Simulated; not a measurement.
# Be4FeCl: from a guess to a relaxed structure, part 2 of 3

The task: take a trial cell of Be4FeCl to zero force and stress.

DFT PBE, scalar-relativistic, plane waves, PAW. Earlier steps stand in the parts before.

### 3 Coarse relaxation

Input file input.yaml:

```yaml
crystal:
  lattice:
    - [3.39884078, -3.40601161, 0.0]
    - [3.39884078, 3.40601161, 0.0]
    - [0.0, 0.0, 3.19559519]
  atoms:
    - { symbol: Be, position: [0.19715001, 0.19715001, 0.0] }
    - { symbol: Be, position: [0.307956, 0.692044, 0.5] }
    - { symbol: Be, position: [0.692044, 0.307956, 0.5] }
    - { symbol: Be, position: [0.80284999, 0.80284999, 0.0] }
    - { symbol: Fe, position: [0.5, 0.5, 0.0], spin: 4.0 }
    - { symbol: Cl, position: [0.0, 0.0, 0.5] }
basis:
  ecutwfc: 420
kpoints:
  mp_grid: { grid: [4, 4, 6] }
hamiltonian:
  xc: pbe
scf:
  occupations: { method: gaussian, width: 0.1 }
  lower_state_search: "off"
output:
  forces: true
  stress: true
  eigenvalues: true
  populations: true
magnetization:
  spin_polarized: true
relax:
  adjacent_minimum: "off"
  f_tol: 0.04
  max_steps: 70
  cell: { stress_tol: 0.4 }
```

Run with:

```
$ dft run input.yaml --threads 1 --pin off --max-ram 2560MiB --backend cpu --events-out ev --progress --plain --runs-dir out
```

What it wrote:

```text
Warning: RAYON_NUM_THREADS=1 ignored (pool sized by the plan → 1); use --threads N
Engine: dft, x86_64-unknown-linux-gnu
Pseudopotentials: kind: paw
Pseudopotential: Be, paw, valence charge 2, recommended cutoff 420 eV (normal), Be.paw
Pseudopotential: Fe, paw, valence charge 16, recommended cutoff 420 eV (normal), Fe.paw
Pseudopotential: Cl, paw, valence charge 7, recommended cutoff 420 eV (normal), Cl.paw
Functional definition: PBE
  parameter kappa = 0.804
  parameter beta = 0.06672455060314922
  exchange = pbe_x(kappa = kappa, mu = beta*pi^2/3)
  correlation = pbe_c(beta = beta)
Crystal: 6 atoms, lattice volume = 73.988 Å³
Basis set: ecut = 420 eV, 1431 PW (Γ), exchange–correlation on 72×72×48 points (8 copies of the dense FFT grid, shifted against one another)
Bands: 24, of which v1, the nominal top of the filled ones, is band 16 counted from 1 (15 counted from 0)
Symmetry: 8 space group operations
Space group: Cmmm (ITA 65), of the structure as read, at distance tolerance 4.2e-5 Å
Magnetic group: BNS 65.481 (UNI 579), of the structure as read, at distance tolerance 4.2e-5 Å
k-points: 28 of 96
Non-local potential: Be, projectors of the file, l = 0: 2, l = 1: 2, l = 2: 1
Non-local potential: Fe, projectors of the file, l = 0: 3, l = 1: 2, l = 2: 3, l = 3: 1
Non-local potential: Cl, projectors of the file, l = 0: 2, l = 1: 2, l = 2: 2
PAW form: soft (Blöchl's): semilocal exchange-correlation on the pseudo side does not see the compensation charge
PAW one-centre angular grid: Be, 110 points (default); XC on 64 Gauss nodes
PAW one-centre angular grid: Fe, 590 points (default); XC on 64 Gauss nodes
PAW one-centre angular grid: Cl, 110 points (default); XC on 64 Gauss nodes
Initial density: superposition of atomic densities (chi_scale 0.1, normalization cell, long waves kept (reshape's long-wave potential 0.09 eV rms))
Starting moments: Σ|m| = 4 μB on 1 of 6 sites
Initial wavefunctions: pseudopotential atomic-orbital guess
Functional: x = pbe(κ = 0.804, μ = 0.2195149727645171), c = pbe(β = 0.06672455060314922)
SCF iter   1: F=—  HF=-5951.423681 eV  |F-HF|=—  |Δ(HF+E_count)|=         —  Δρ=3.50e-1 (↑5.84e-2 ↓3.50e-1)  dr2=1.67e2  dr2_m=1.68e1  M=0.459 μB ∫|m|=0.479 μB  β_m=0.30  ethr=3.10e-3  ⟨swp⟩=5.9  Hψ=6530  notcnv=0
preconditioner: auto → Kerker (q_TF=auto, 2.360 Å⁻¹)  [metal: Δε(μ)=0.051 eV  Ē_g=10.879 eV  σ=0.100 eV  W_gap=0.28  n_scr=10 (ndim 8)  ℏωp=20.7 eV  f_vac=0.000  D(μ)=2.89/eV (n_scr^D=22)]
spin=Collinear: Kerker preconditioning applied to the charge; magnetization (m = ρ↑ − ρ↓) channel mixes plain (no charge-response kernel on spin).
SCF iter   2: F=—  HF=-5932.262358 eV  |F-HF|=—  |Δ(HF+E_count)|=    1.92e1  Δρ=1.60e-1 (↑1.60e-1 ↓5.54e-2)  dr2=2.31e1  dr2_m=4.42e0  M=1.886 μB ∫|m|=2.484 μB  β_m=0.30  ethr=3.10e-3  ⟨swp⟩=4.0  Hψ=4038  notcnv=0  defer=116
Mixer restart at iter 2: flushing history
spin-set hold released at iteration 2 (the charge has settled, or the pull on large starting moments outlasts its swing): the magnetisation degrees of freedom join the quasi-Newton model from the next iteration; the mixer history was flushed
SCF iter   3: F=—  HF=-5929.451658 eV  |F-HF|=—  |Δ(HF+E_count)|=    2.81e0  Δρ=1.32e-1 (↑5.47e-2 ↓1.32e-1)  dr2=2.58e1  dr2_m=5.20e0  M=1.145 μB ∫|m|=1.411 μB  β_m=0.36  ethr=3.10e-3  ⟨swp⟩=3.5  Hψ=3314  notcnv=0  defer=118
SCF iter   4: F=—  HF=-5927.756191 eV  |F-HF|=—  |Δ(HF+E_count)|=    1.70e0  Δρ=9.84e-2 (↑9.84e-2 ↓3.70e-2)  dr2=1.05e1  dr2_m=1.07e0  M=1.554 μB ∫|m|=2.095 μB  β_m=0.23  ethr=3.10e-3  ⟨swp⟩=3.5  Hψ=3204  notcnv=0  defer=111
SCF iter   5: F=—  HF=-5925.787173 eV  |F-HF|=—  |Δ(HF+E_count)|=    1.97e0  Δρ=3.73e-2 (↑3.73e-2 ↓1.91e-2)  dr2=2.42e0  dr2_m=2.98e-1  M=1.052 μB ∫|m|=1.630 μB  β_m=0.61  ethr=3.10e-3  ⟨swp⟩=3.2  Hψ=3160  notcnv=0  defer=105
SCF iter   6: F=—  HF=-5925.293279 eV  |F-HF|=—  |Δ(HF+E_count)|=   4.94e-1  Δρ=3.15e-2 (↑1.99e-2 ↓3.15e-2)  dr2=2.85e0  dr2_m=4.44e-2  M=1.007 μB ∫|m|=1.454 μB  β_m=0.52  ethr=3.10e-3  ⟨swp⟩=3.3  Hψ=2801  notcnv=0  defer=107
SCF iter   7: F=—  HF=-5925.195833 eV  |F-HF|=—  |Δ(HF+E_count)|=   9.74e-2  Δρ=1.18e-2 (↑4.06e-3 ↓1.18e-2)  dr2=2.67e-1  dr2_m=1.50e-2  M=0.768 μB ∫|m|=1.279 μB  β_m=0.66  ethr=3.10e-3  ⟨swp⟩=2.1  Hψ=2082  notcnv=0  defer=96
SCF iter   8: F=—  HF=-5925.173993 eV  |F-HF|=—  |Δ(HF+E_count)|=   2.18e-2  Δρ=6.95e-3 (↑3.20e-3 ↓6.95e-3)  dr2=9.09e-2  dr2_m=3.20e-3  M=0.787 μB ∫|m|=1.258 μB  β_m=0.83  ethr=8.62e-4  ⟨swp⟩=1.9  Hψ=1505  notcnv=0  defer=96
SCF iter   9: F=—  HF=-5925.171104 eV  |F-HF|=—  |Δ(HF+E_count)|=   2.89e-3  Δρ=1.88e-3 (↑9.49e-4 ↓1.88e-3)  dr2=4.48e-3  dr2_m=1.89e-4  M=0.831 μB ∫|m|=1.266 μB  β_m=0.88  ethr=2.93e-4  ⟨swp⟩=1.3  Hψ=1400  notcnv=0  defer=96
SCF iter  10: F=—  HF=-5925.171541 eV  |F-HF|=—  |Δ(HF+E_count)|=   4.38e-4  Δρ=2.14e-3 (↑1.13e-3 ↓2.14e-3)  dr2=1.29e-2  dr2_m=2.40e-4  M=0.852 μB ∫|m|=1.291 μB  β_m=0.88  ethr=1.45e-5  ⟨swp⟩=2.0  Hψ=1526  notcnv=0  defer=96
SCF iter  11: F=—  HF=-5925.171164 eV  |F-HF|=—  |Δ(HF+E_count)|=   3.77e-4  Δρ=5.87e-4 (↑5.87e-4 ↓3.17e-4)  dr2=2.21e-4  dr2_m=1.06e-4  M=0.817 μB ∫|m|=1.291 μB  β_m=0.94  ethr=1.45e-5  ⟨swp⟩=1.0  Hψ=1259  notcnv=0  defer=96
SCF iter  12: F=—  HF=-5925.172170 eV  |F-HF|=—  |Δ(HF+E_count)|=   1.01e-3  Δρ=1.57e-3 (↑4.32e-4 ↓1.57e-3)  dr2=3.92e-3  dr2_m=4.01e-4  M=0.785 μB ∫|m|=1.329 μB  β_m=0.94  ethr=7.12e-7  ⟨swp⟩=2.5  Hψ=1942  notcnv=0  defer=96
SCF iter  13: F=—  HF=-5925.173972 eV  |F-HF|=—  |Δ(HF+E_count)|=   1.80e-3  Δρ=3.12e-3 (↑1.67e-3 ↓3.12e-3)  dr2=1.61e-2  dr2_m=2.66e-3  M=0.743 μB ∫|m|=1.440 μB  β_m=0.97  ethr=7.12e-7  ⟨swp⟩=3.6  Hψ=2971  notcnv=0  defer=96  recentre
SCF iter  14: F=—  HF=-5925.173519 eV  |F-HF|=—  |Δ(HF+E_count)|=   4.53e-4  Δρ=4.38e-4 (↑2.83e-4 ↓4.38e-4)  dr2=5.01e-5  dr2_m=8.29e-5  M=0.765 μB ∫|m|=1.362 μB  β_m=0.98  ethr=7.12e-7  ⟨swp⟩=3.4  Hψ=2585  notcnv=0  defer=96
SCF iter  15: F=—  HF=-5925.173885 eV  |F-HF|=—  |Δ(HF+E_count)|=   3.66e-4  Δρ=1.70e-4 (↑1.70e-4 ↓1.67e-4)  dr2=7.38e-5  dr2_m=1.26e-5  M=0.764 μB ∫|m|=1.384 μB  β_m=0.97  ethr=1.62e-7  ⟨swp⟩=3.0  Hψ=2535  notcnv=0  defer=96
SCF iter  16: F=—  HF=-5925.173939 eV  |F-HF|=—  |Δ(HF+E_count)|=   5.42e-5  Δρ=2.00e-4 (↑4.34e-5 ↓2.00e-4)  dr2=4.53e-5  dr2_m=5.77e-6  M=0.763 μB ∫|m|=1.396 μB  β_m=0.98  ethr=1.62e-7  ⟨swp⟩=2.4  Hψ=1859  notcnv=0  defer=96
SCF iter  17: F=—  HF=-5925.173935 eV  |F-HF|=—  |Δ(HF+E_count)|=   3.59e-6  Δρ=7.33e-5 (↑5.38e-5 ↓7.33e-5)  dr2=2.25e-6  dr2_m=2.38e-6  M=0.763 μB ∫|m|=1.395 μB  β_m=0.99  ethr=1.46e-7  ⟨swp⟩=1.1  Hψ=1255  notcnv=0  defer=96
SCF iter  18: F=—  HF=-5925.173940 eV  |F-HF|=—  |Δ(HF+E_count)|=   4.56e-6  Δρ=6.03e-5 (↑2.37e-5 ↓6.03e-5)  dr2=2.41e-6  dr2_m=1.01e-6  M=0.763 μB ∫|m|=1.397 μB  β_m=0.85  ethr=7.24e-9  ⟨swp⟩=2.2  Hψ=1923  notcnv=0  defer=96
iter 19 did not close the SCF: its close was put off for a magnetic moment that had not settled (scf_convergence_deferred on its scf_iter line)
SCF iter  19: F=-5925.173943 eV  HF=-5925.173943 eV  |F-HF|=5.15e-10  |Δ(HF+E_count)|=   3.21e-6  Δρ=8.60e-6 (↑6.83e-6 ↓8.60e-6)  dr2=6.60e-8  dr2_m=2.34e-8  M=0.763 μB ∫|m|=1.400 μB  β_m=0.93  ethr=3.23e-10  ⟨swp⟩=9.7  Hψ=8419  notcnv=0
SCF iter  20: F=-5925.173943 eV  HF=-5925.173943 eV  |F-HF|=1.65e-8  |Δ(HF+E_count)|=   1.17e-7  Δρ=4.65e-6 (↑6.81e-7 ↓4.65e-6)  dr2=2.48e-8  dr2_m=3.96e-9  M=0.763 μB ∫|m|=1.400 μB  ethr=2.13e-10  ⟨swp⟩=2.3  Hψ=4426  notcnv=0
SCF 1 converged in 20 iterations: F = -5925.173943 eV  dr2 = 2.48e-8
relax step   1: F+E_penalty+E_count = -5925.17394323 eV  Δ(F+E_penalty+E_count) = +0.000e0 eV  max|allowed force component| = 1.895e0 eV/Å  Δτ_max = 0.0000 Å  P = +6.617 GPa  Ω = 73.988 Å³  (20 SCF iters, dr2 threshold 1.00e-7 eV, accepted)
[... from here on, the SCF cycles and remarks between the steps are left out ...]
relax step   2: F+E_penalty+E_count = -5925.86879632 eV  Δ(F+E_penalty+E_count) = -6.949e-1 eV  max|allowed force component| = 1.615e0 eV/Å  Δτ_max = 0.1016 Å  P = +2.971 GPa  Ω = 76.789 Å³  energy of the carried Pulay correction = -5.307e-4 eV  (13 SCF iters, dr2 threshold 6.00e-7 eV, accepted)
relax step   3: F+E_penalty+E_count = -5926.41538082 eV  Δ(F+E_penalty+E_count) = -5.466e-1 eV  max|allowed force component| = 7.119e-1 eV/Å  Δτ_max = 0.1142 Å  P = +0.859 GPa  Ω = 79.622 Å³  energy of the carried Pulay correction = -1.048e-3 eV  (12 SCF iters, dr2 threshold 6.00e-7 eV, accepted)
relax step   4: F+E_penalty+E_count = -5926.65622655 eV  Δ(F+E_penalty+E_count) = -2.408e-1 eV  max|allowed force component| = 4.713e-1 eV/Å  Δτ_max = 0.1182 Å  P = -0.113 GPa  Ω = 82.016 Å³  energy of the carried Pulay correction = -1.470e-3 eV  (12 SCF iters, dr2 threshold 6.00e-7 eV, accepted)
relax step   5: F+E_penalty+E_count = -5926.71522018 eV  Δ(F+E_penalty+E_count) = -5.899e-2 eV  max|allowed force component| = 3.430e-1 eV/Å  Δτ_max = 0.0328 Å  P = -3.103 GPa  Ω = 84.549 Å³  energy of the carried Pulay correction = -1.903e-3 eV  (10 SCF iters, dr2 threshold 6.00e-7 eV, accepted)
relax step   6: F+E_penalty+E_count = -5926.73304944 eV  Δ(F+E_penalty+E_count) = -1.783e-2 eV  max|allowed force component| = 1.477e-1 eV/Å  Δτ_max = 0.0114 Å  P = -2.345 GPa  Ω = 83.751 Å³  energy of the carried Pulay correction = -1.768e-3 eV  (8 SCF iters, dr2 threshold 6.00e-7 eV, accepted)
relax step   7: F+E_penalty+E_count = -5926.75469665 eV  Δ(F+E_penalty+E_count) = -2.165e-2 eV  max|allowed force component| = 6.163e-2 eV/Å  Δτ_max = 0.0060 Å  P = -1.457 GPa  Ω = 82.936 Å³  energy of the carried Pulay correction = -1.629e-3 eV  (7 SCF iters, dr2 threshold 6.00e-7 eV, accepted)
relax step   8: F+E_penalty+E_count = -5926.77147666 eV  Δ(F+E_penalty+E_count) = -1.678e-2 eV  max|allowed force component| = 5.226e-2 eV/Å  Δτ_max = 0.0278 Å  P = +0.062 GPa  Ω = 81.274 Å³  energy of the carried Pulay correction = -1.340e-3 eV  (10 SCF iters, dr2 threshold 6.00e-7 eV, accepted)
relax step   9: F+E_penalty+E_count = -5926.77183048 eV  Δ(F+E_penalty+E_count) = -3.538e-4 eV  max|allowed force component| = 5.933e-3 eV/Å  Δτ_max = 0.0042 Å  P = +0.033 GPa  Ω = 81.451 Å³  energy of the carried Pulay correction = -1.371e-3 eV  (7 SCF iters, dr2 threshold 1.71e-7 eV, accepted)
relax step  10: F+E_penalty+E_count = -5926.81415018 eV  Δ(F+E_penalty+E_count) = -4.232e-2 eV  max|allowed force component| = 1.155e-2 eV/Å  Δτ_max = 0.0000 Å  P = +0.869 GPa  Ω = 81.451 Å³  stress off target by 1.50e0 GPa  SCF on the basis re-selected at this cell (its energy is not comparable with the rows above)  (8 SCF iters)
relax step  11: F+E_penalty+E_count = -5926.82282122 eV  Δ(F+E_penalty+E_count) = -8.671e-3 eV  max|allowed force component| = 2.530e-2 eV/Å  Δτ_max = 0.0164 Å  P = +0.381 GPa  Ω = 82.699 Å³  energy of the carried Pulay correction = -2.502e-4 eV  (9 SCF iters, dr2 threshold 6.00e-7 eV, accepted)
relax step  12: F+E_penalty+E_count = -5926.82612957 eV  Δ(F+E_penalty+E_count) = -3.308e-3 eV  max|allowed force component| = 8.886e-3 eV/Å  Δτ_max = 0.0148 Å  P = +0.053 GPa  Ω = 83.841 Å³  energy of the carried Pulay correction = -5.260e-4 eV  (9 SCF iters, dr2 threshold 6.00e-7 eV, accepted)
relax step  13: F+E_penalty+E_count = -5926.82676865 eV  Δ(F+E_penalty+E_count) = -6.391e-4 eV  max|allowed force component| = 9.229e-3 eV/Å  Δτ_max = 0.0000 Å  P = +0.055 GPa  Ω = 83.841 Å³  stress off target by 1.66e-1 GPa  SCF on the basis re-selected at this cell (its energy is not comparable with the rows above)  (6 SCF iters)
basis re-selected at this cell: Δ(F+E_penalty+E_count) = -6.391e-4 eV, ΔP = +0.002 GPa vs the last step (what re-selecting the basis moved, of the pressure what is left beyond the Pulay correction that the steps carried, after the strain that the cell walked since its last selection, with what the two solves' SCF thresholds leave and, on support functions, any second-order correction that the steps lacked; it is no measure of the basis error at this ecutwfc). This SCF's stress stands 1.66e-1 GPa from its target on what of the cell is left free (relax.cell.stress_tol is 4.00e-1 GPa) and its largest allowed force component is 9.23e-3 eV/Å (relax.f_tol is 4.00e-2 eV/Å): within both
SCF converged after 6 iterations
Magnetization: 0.7571 μB (15.8786 up, 15.1214 down)
Absolute magnetization: 1.0139 μB (∫|ρ↑−ρ↓|, with the PAW one-centre terms)
Spin contamination: 0.0296 ħ² per cell (⟨S²⟩ above its minimum at these occupations)
Per-site moments (μB) at R_I (Å): [(0.018505551257142146, 0.8097270630398581), (-0.022470822420372485, 0.8528411815830754), (-0.022470822420372537, 0.8528411815830754), (0.018505551257142105, 0.8097270630398571), (0.6882678830060255, 0.8097270630398571), (0.0005469869141979357, 0.9409449344561105)]
Free energy (F): -5926.826769 eV
Harris-Foulkes:  -5926.826769 eV  (|F-HF|=7.81e-9)
Internal energy: -5926.821980 eV  (E = F + TS)
E sigma→0 (E₀):  -5926.824374 eV
Entropy (-TS):   -0.004789 eV (-0.798 meV/atom)
Fermi energy:    6.775147 eV
--- Per-component energies (eV) ---
  E_band       = -394.421439
  E_kinetic    = 590.651837
  E_local      = -4253.935676  (includes V_loc(G=0)·N_el)
  E_nonlocal   = 262.400602
  E_hartree    = 1829.579275
  E_xc         = -299.870091
  E_vxc        = -351.739763  (∫ρ·V_xc dr)
  E_paw        = -2262.960059  (= ΣΔE_a)
  E_vpaw       = -300.954867  (= ΣTr[D̂ρ^β])
  E_aug_tail   = 0.000922  (compensation charges beyond the density's cutoff)
  E_ewald      = -1792.688789
  E_smearing   = -0.004789  (= −TS)
  E_closure    = -0.000000  (closes the sum)
  Σ components = -5926.826769   (vs F -5926.826769, Δ=0.00e0)
--- Forces (eV/Å), atoms counted from 1 ---
  atom   1  Be    -0.00068947     0.00000000     0.00000000
  atom   2  Be     0.00000000    -0.00922890    -0.00000000
  atom   3  Be    -0.00000000     0.00922890     0.00000000
  atom   4  Be     0.00068947    -0.00000000    -0.00000000
  atom   5  Fe     0.00000000    -0.00000000     0.00000000
  atom   6  Cl     0.00000000     0.00000000     0.00000000
  max |Σ_I F_I| component: 3.47e-18 eV/Å
--- Stress (GPa, compression-positive) ---
       -0.017375       0.000000       0.000000
        0.000000       0.165705       0.000000
        0.000000       0.000000       0.016366
  P = ⅓ Tr σ = 0.0549 GPa (0.549 kbar)
--- Band table (eV; the first three rows and the last of 56) ---
  k-point 0 ↑: bands = ["-79.9547", "-46.3293", "-46.1243", "-45.6616", "-12.7307", "-2.1949", "-1.1780", "-0.1489", "3.1507", "3.3114", "3.9782", "4.4960", "4.5071", "5.0466", "5.7012", "6.0271", "7.0914", "7.4836", "8.1575", "10.5049", "12.1080", "12.4154", "13.9665", "14.1353"]
  k-point 1 ↑: bands = ["-79.9526", "-46.3271", "-46.1481", "-45.6593", "-12.4156", "-1.8829", "-0.8642", "0.3159", "1.1851", "3.7252", "4.2562", "4.2859", "4.7284", "4.7884", "6.1906", "6.2330", "7.2466", "7.7710", "8.3915", "10.4331", "10.9385", "12.1697", "13.0701", "14.1672"]
  k-point 2 ↑: bands = ["-79.9484", "-46.3227", "-46.1955", "-45.6547", "-11.6536", "-1.7366", "-1.1190", "-0.1048", "1.7944", "3.9889", "4.3133", "4.6336", "4.7437", "5.0612", "6.6062", "7.1650", "7.8052", "8.3030", "8.4034", "8.6197", "9.7752", "9.9706", "12.3914", "12.4326"]
  k-point 27 ↓: bands = ["-79.0856", "-45.2991", "-45.2005", "-45.1769", "-11.1591", "-2.9255", "-0.7159", "0.2592", "4.0274", "4.3148", "4.4423", "4.8004", "5.0761", "5.1179", "5.9426", "6.1351", "8.7210", "9.3883", "9.6195", "9.9535", "10.2351", "10.5196", "11.8730", "11.9348"]
--- Relaxed structure (11 steps of the walk, 11 accepted, 2 SCFs on fresh bases) ---
  F+E_penalty+E_count = -5926.82676865 eV   max|allowed force component| = 9.229e-3 eV/Å   (the final SCF, on the basis selected at the relaxed cell)
  cell:  # Å, volume = 83.8409 Å³
    - [3.7823357697331206, -4.027471796191575, -1.9680930189701883e-34]
    - [3.7823357697331206, 4.027471796191575, 1.6098882487158102e-33]
    - [6.642894707095393e-34, 8.475417384914812e-34, 2.751904797252363]
  atoms:
    - { symbol: Be, position: [0.2405076098760859, 0.2405076098760859, 2.1382117680737565e-50] }
    - { symbol: Be, position: [0.3084230607999682, 0.6915769392000318, 0.5] }
    - { symbol: Be, position: [0.6915769392000318, 0.3084230607999682, 0.5] }
    - { symbol: Be, position: [0.7594923901239138, 0.7594923901239138, 8.552847072295026e-50] }
    - { symbol: Fe, position: [0.5, 0.5, 4.276423536147513e-50] }
    - { symbol: Cl, position: [1.1185693232901487e-20, -9.492102792470304e-20, 0.5] }
--- Löwdin populations: 6 sites ---
  site symbol       q [e]    m [muB]
     0     Be      1.0010     0.0695
     1     Be      1.1402    -0.0183
     2     Be      1.1402    -0.0183
     3     Be      1.0010     0.0695
     4     Fe     16.7547     0.7597
     5     Cl      7.5501     0.0013
  spilling = 0.077827 (of n_electrons = 31.000000)
```

It took 31 s on 1 thread of AMD EPYC 9R45 (Zen 5), shared host; peak memory 0.48 GiB.

The steps of the relaxation:

| step | E - E(step 1) (eV/cell) | largest force component (eV/Å) | pressure (GPa) | volume (Å³) |
| --- | --- | --- | --- | --- |
| 1 | 0.0000 | 1.8945 | 6.62 | 73.99 |
| 2 | -0.6949 | 1.6151 | 2.97 | 76.79 |
| 3 | -1.2414 | 0.7119 | 0.86 | 79.62 |
| 4 | -1.4823 | 0.4713 | -0.11 | 82.02 |
| 5 | -1.5413 | 0.3430 | -3.10 | 84.55 |
| 6 | -1.5591 | 0.1477 | -2.34 | 83.75 |
| 7 | -1.5808 | 0.0616 | -1.46 | 82.94 |
| 8 | -1.5975 | 0.0523 | 0.06 | 81.27 |
| 9 | -1.5979 | 0.0059 | 0.03 | 81.45 |
| 10 | -1.6402 | 0.0116 | 0.87 | 81.45 |
| 11 | -1.6489 | 0.0253 | 0.38 | 82.70 |
| 12 | -1.6522 | 0.0089 | 0.05 | 83.84 |
| 13 | -1.6528 | 0.0092 | 0.05 | 83.84 |

Step 1 is the start. Steps 10, 13 each repeat the geometry before them on a plane-wave basis chosen anew, so the energy can jump there without any move.

Lengths and angles in the start's conventional setting:

|  | before | after | change |
| --- | --- | --- | --- |
| a (Å) | 6.798 | 7.565 | +11.3 % |
| b (Å) | 6.812 | 8.055 | +18.2 % |
| c (Å) | 3.196 | 2.752 | -13.9 % |
| volume (Å³/atom) | 12.33 | 13.97 | +13.3 % |
| shortest distance (Å) | 2.059 | 1.963 | -4.6 % |
| space group (0.01 Å) | Cmmm | Cmmm | same |

The run keeps the 8 symmetry operations of the start, so it could not have lowered the symmetry.

By site:

```
atom  moment in the atom's sphere (μB)  Löwdin electrons
 Be1                              0.02              1.00
 Be2                             -0.02              1.14
 Be3                             -0.02              1.14
 Be4                              0.02              1.00
 Fe5                              0.69             16.75
 Cl6                              0.00              7.55
```

The Löwdin counts miss 2.41 of the 31 electrons, which the atomic orbitals do not span, so they are no charges.

[end of part 2 of 3]
